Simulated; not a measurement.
# ScAg: stress in a strained cell

Aim: deform ScAg (equal xx and yy strain of +2 %) and compute stress, forces and field gradients with LAPW, PAW and all-electron datasets made for the crystal.

Method: DFT PBEsol, scalar-relativistic.

### 1 Starting point

The structure is cubic, space group Pm-3m (No. 221). The conventional cell has a = 3.412 Å, b = 3.412 Å, c = 3.412 Å, α = 90.00°, β = 90.00°, γ = 90.00°. Sc (site symmetry m-3m) is surrounded by 8 Ag at 2.95 Å. Around Ag (site symmetry m-3m) lie 8 Sc at 2.95 Å.

As a file:

```cif
data_structure
_symmetry_space_group_name_H-M 'P 1'
_symmetry_Int_Tables_number 1
_cell_length_a 3.4120
_cell_length_b 3.4120
_cell_length_c 3.4120
_cell_angle_alpha 90.000
_cell_angle_beta 90.000
_cell_angle_gamma 90.000
_cell_volume 39.72
loop_
_atom_site_label
_atom_site_type_symbol
_atom_site_fract_x
_atom_site_fract_y
_atom_site_fract_z
_atom_site_occupancy
Sc1 Sc 0.50000 0.50000 0.50000 1
Ag1 Ag 0.00000 0.00000 0.00000 1
```

Atoms are numbered in the order of the input: Sc1, Ag2.

### 2 The deformed structure

Space group Pm-3m before, P4/mmm after.

### 3 LAPW, all electrons

The input, input.yaml:

```yaml
crystal:
  lattice:
    - [3.48024, 0.0, 0.0]
    - [0.0, 3.48024, 0.0]
    - [0.0, 0.0, 3.412]
  atoms:
    - { symbol: Sc, position: [0.5, 0.5, 0.5] }
    - { symbol: Ag, position: [0.0, 0.0, 0.0] }
kpoints:
  mp_grid: { grid: [10, 10, 10] }
  band_path:
    path:
      - [0.0, 0.0, 0.0]
      - [0.0, 0.5, 0.0]
      - [0.5, 0.5, 0.0]
      - [0.0, 0.0, 0.0]
      - [0.0, 0.0, 0.5]
      - [0.0, 0.5, 0.5]
      - [0.5, 0.5, 0.5]
      - [0.0, 0.0, 0.5]
      - [0.0, 0.5, 0.0]
    npoints: 5
scf:
  occupations: { method: fermi_dirac, width: 0.05 }
hamiltonian:
  xc: pbesol
  pseudopotentials: { kind: all_electron, lapw: { basis_error: 0.0005 } }
output:
  forces: true
  stress: true
  eigenvalues: true
```

Started as:

```
$ dft run input.yaml --threads 1 --pin off --max-ram 3072MiB --backend cpu --events-out ev --progress --plain --runs-dir out
```

The log of the run, shortened:

```text
LAPW: plane waves up to 7.675 Å⁻¹, error target 5.0e-4 eV per atom; small_component_spin mean_spin; Sc in spheres of 1.459 Å, 11 of its electrons in bands, Dirac shells []; Ag in spheres of 1.535 Å, 19 of its electrons in bands, Dirac shells []
[...]
Pseudopotentials: kind: all_electron
Pseudopotential: Sc, LAPW, valence charge 11, Koelling and Harmon's equation, gaussian nucleus
Pseudopotential: Ag, LAPW, valence charge 19, Koelling and Harmon's equation, gaussian nucleus
Functional definition: PBEsol
[...]
Crystal: 2 atoms, lattice volume = 41.326 Å³
Basis set: ecut = 224.4338902294594 eV, 325 PW (Γ), exchange–correlation at level 2
Bands: 19, of which v1, the nominal top of the filled ones, is band 15 counted from 1 (14 counted from 0)
Symmetry: 16 space group operations
Space group: P4/mmm (ITA 123), of the structure as read, at distance tolerance 3.5e-5 Å
k-points: 126 of 1000
[...]
SCF iter   1: F=—  HF=-165360.601628 eV  |F-HF|=—  |Δ(HF+E_count)|=         —  Δρ=2.43e-2  dr2=2.31e-1  ethr=7.67e-4  ⟨swp⟩=2.2  Hψ=17592  notcnv=0
[...]
the basis was enlarged: its passes take 133.4 KiB over the memory plan, 1 of 1 planned eigensolver slots
[...]
SCF iter  10: F=-165359.703779 eV  HF=-165359.703779 eV  |F-HF|=1.17e-8  |Δ(HF+E_count)|=   4.74e-9  Δρ=5.82e-6  dr2=2.15e-8  ethr=7.90e-10  ⟨swp⟩=2.0  Hψ=7171  notcnv=0
[...]
NSCF: frozen V_eff on 41 k-points
SCF converged after 10 iterations
Free energy (F): -165359.703779 eV
[...]
E sigma→0 (E₀):  -165359.696589 eV
Entropy (-TS):   -0.014380 eV (-7.190 meV/atom)
Fermi energy:    13.657315 eV
[...]
--- Forces (eV/Å), atoms counted from 1 ---
  atom   1  Sc    -0.00000000     0.00000000     0.00000000
  atom   2  Ag    -0.00000000     0.00000000     0.00000000
[...]
--- Stress (GPa, compression-positive) ---
       -5.288986       0.000000       0.000000
        0.000000      -5.288986       0.000000
        0.000000       0.000000      -4.818554
  P = ⅓ Tr σ = -5.1322 GPa (-51.322 kbar)
--- Band table (eV; the first three rows and the last of 126) ---
  k-point 0: bands = ["-78.7300", "-42.1971", "-42.1971", "-42.1928", "-36.3078", "-14.9420", "-14.9420", "-14.9321", "6.9704", "8.1514", "8.1574", "9.0673", "9.1115", "9.1115", "14.1375", "14.2073", "16.1910", "16.2223", "16.2223"]
[...]
```

Run time: 29 s. Hardware: 1 thread of Arm Neoverse V1, shared host; peak memory 0.5 GiB.

This run gives: pressure -5.13 GPa; no gap.

### 4 Frozen-core PAW

The input, input.yaml:

```yaml
crystal:
  lattice:
    - [3.48024, 0.0, 0.0]
    - [0.0, 3.48024, 0.0]
    - [0.0, 0.0, 3.412]
  atoms:
    - { symbol: Sc, position: [0.5, 0.5, 0.5] }
    - { symbol: Ag, position: [0.0, 0.0, 0.0] }
kpoints:
  mp_grid: { grid: [10, 10, 10] }
scf:
  occupations: { method: fermi_dirac, width: 0.05 }
hamiltonian:
  xc: pbesol
  pseudopotentials: { kind: paw }
output:
  forces: true
  stress: true
  eigenvalues: true
  efg: { contact_densities: true }
```

Started as:

```
$ dft run input.yaml --threads 1 --pin off --max-ram 3072MiB --backend cpu --events-out ev --progress --plain --runs-dir out
```

The log of the run, shortened:

```text
Ag: output.efg is read without spin–orbit coupling, which moves field gradients at and beside such atoms by some per cent and up to a factor of two; PAW files take it under magnetization.noncollinear and magnetization.spin_orbit
[...]
Pseudopotentials: kind: paw
Pseudopotential: Sc, paw, valence charge 11, recommended cutoff 420 eV (normal)
Pseudopotential: Ag, paw, valence charge 19, recommended cutoff 420 eV (normal)
[... 1 set-up line as earlier in the session ...]
[...]
Crystal: 2 atoms, lattice volume = 41.326 Å³
Basis set: ecut = 420 eV, 791 PW (Γ), exchange–correlation on 48×48×48 points (8 copies of the dense FFT grid, shifted against one another)
Bands: 19, of which v1, the nominal top of the filled ones, is band 15 counted from 1 (14 counted from 0)
[... 2 set-up lines as earlier in the session ...]
k-points: 126 of 1000
[...]
  atom   1  Sc     0.00000000     0.00000000     0.00000000
  atom   2  Ag    -0.00000000     0.00000000     0.00000000
[...]
--- Stress (GPa, compression-positive) ---
       -5.285518       0.000000       0.000000
        0.000000      -5.285518       0.000000
        0.000000       0.000000      -4.813756
  P = ⅓ Tr σ = -5.1283 GPa (-51.283 kbar)
--- PAW observables at the nuclei: V_zz in 10²¹ V/m², potentials from the cell's mean, atoms counted from 1 ---
  atom   1  Sc V_zz =    +0.120090   η = 0.0000   by run symmetry: allowed
            electrostatic potential = -2371.537832 V   contact ρ = 48429.804590 e/Å³
  atom   2  Ag V_zz =    +0.056813   η = 0.0000   by run symmetry: allowed
            electrostatic potential = -7477.344473 V   contact ρ = 947044.986361 e/Å³
--- Band table (eV; the first three rows and the last of 126) ---
  k-point 0: bands = ["-79.5101", "-42.9792", "-42.9792", "-42.9748", "-37.0821", "-15.7181", "-15.7181", "-15.7082", "6.1933", "7.3758", "7.3817", "8.2912", "8.3355", "8.3355", "13.3613", "13.4310", "15.4154", "15.4467", "15.4467"]
[...]
```

Run time: 6.1 s. Hardware: 1 thread of Arm Neoverse V1, shared host; peak memory 0.41 GiB.

Read from it: pressure -5.13 GPa; no gap; Vzz Sc1 0.12 (η = 0.00), Ag2 0.06 (η = 0.00) (10²¹ V/m²).

### 5 All-electron PAW on datasets made for the crystal

input.yaml, as its differences from that of step 4:

```diff
@@ -14,3 +14,3 @@
   xc: pbesol
-  pseudopotentials: { kind: paw }
+  pseudopotentials: { kind: all_electron, datasets: crystal }
 output:
```

Started as:

```
$ dft run input.yaml --threads 1 --pin off --max-ram 3072MiB --backend cpu --events-out ev --progress --plain --runs-dir out
```

The log of the run, shortened:

```text
[...]
band count auto-derived: 21 (N_el = 30.0; filled up to band 15; 19 by the electrons, moments and atoms)
Ag: output.efg is read without spin–orbit coupling, which moves field gradients at and beside such atoms by some per cent and up to a factor of two; PAW files take it under magnetization.noncollinear and magnetization.spin_orbit
[...]
[... 1 set-up line as earlier in the session ...]
Pseudopotential: Sc, paw, valence charge 11, recommended cutoff 260 eV (normal), Koelling and Harmon's equation, gaussian nucleus
Pseudopotential: Ag, paw, valence charge 19, recommended cutoff 260 eV (normal), Koelling and Harmon's equation, gaussian nucleus
[... 1 set-up line as earlier in the session ...]
[...]
Crystal: 2 atoms, lattice volume = 41.326 Å³
Basis set: ecut = 260 eV, 389 PW (Γ), exchange–correlation on 40×40×36 points (8 copies of the dense FFT grid, shifted against one another)
[...]
  atom   1  Sc    -0.00000000     0.00000000     0.00000000
  atom   2  Ag    -0.00000000    -0.00000000     0.00000000
[...]
--- Stress (GPa, compression-positive) ---
       -5.287374       0.000000       0.000000
        0.000000      -5.287374       0.000000
        0.000000       0.000000      -4.817036
  P = ⅓ Tr σ = -5.1306 GPa (-51.306 kbar)
--- PAW observables at the nuclei: V_zz in 10²¹ V/m², potentials from the cell's mean, atoms counted from 1 ---
  atom   1  Sc V_zz =    +0.118857   η = 0.0000   by run symmetry: allowed
            electrostatic potential = -2370.117902 V   contact ρ = 48475.171724 e/Å³
  atom   2  Ag V_zz =    +0.061432   η = 0.0000   by run symmetry: allowed
            electrostatic potential = -7475.489565 V   contact ρ = 947038.487772 e/Å³
--- Band table (eV; the first three rows and the last of 126) ---
  k-point 0: bands = ["-78.7299", "-42.1970", "-42.1970", "-42.1928", "-36.3079", "-14.9420", "-14.9420", "-14.9321", "6.9704", "8.1512", "8.1573", "9.0675", "9.1116", "9.1116", "14.1375", "14.2073", "16.1909", "16.2222", "16.2222"]
[...]
```

It took 19 s on 1 thread of Arm Neoverse V1, shared host; peak memory 0.58 GiB.

Read from it: pressure -5.13 GPa; no gap; Vzz Sc1 0.12 (η = 0.00), Ag2 0.06 (η = 0.00) (10²¹ V/m²).

### 6 Side by side

Stress (GPa, compression positive):

| method | xx | yy | zz | yz | xz | xy |
| --- | --- | --- | --- | --- | --- | --- |
| LAPW | -5.29 | -5.29 | -4.82 | 0.00 | 0.00 | 0.00 |
| PAW | -5.29 | -5.29 | -4.81 | 0.00 | 0.00 | 0.00 |
| crystal datasets | -5.29 | -5.29 | -4.82 | 0.00 | 0.00 | 0.00 |

| method | pressure (GPa) | Vzz Sc1 (10²¹ V/m²) | Vzz Ag2 (10²¹ V/m²) | SCF cycles, all passes |
| --- | --- | --- | --- | --- |
| LAPW | -5.13 | – | – | 10 |
| PAW | -5.13 | 0.12 | 0.06 | 6 |
| crystal datasets | -5.13 | 0.12 | 0.06 | 11 |

### 7 What came out

```
                                 quantity                                              value
                                 pressure  LAPW -5.13, PAW -5.13, crystal datasets -5.13 GPa
largest shear or deviatoric stress (LAPW)                                           0.31 GPa
```

What this shows: The largest part of the stress beyond the pressure is 0.31 GPa in size, in the zz component; the atoms are carried along and not relaxed. No run of the undeformed cell stands beside it, so the pressure holds what the given cell had before the change. PAW: stress within 0.01 GPa of LAPW. Crystal datasets: stress within 0.01 GPa of LAPW.
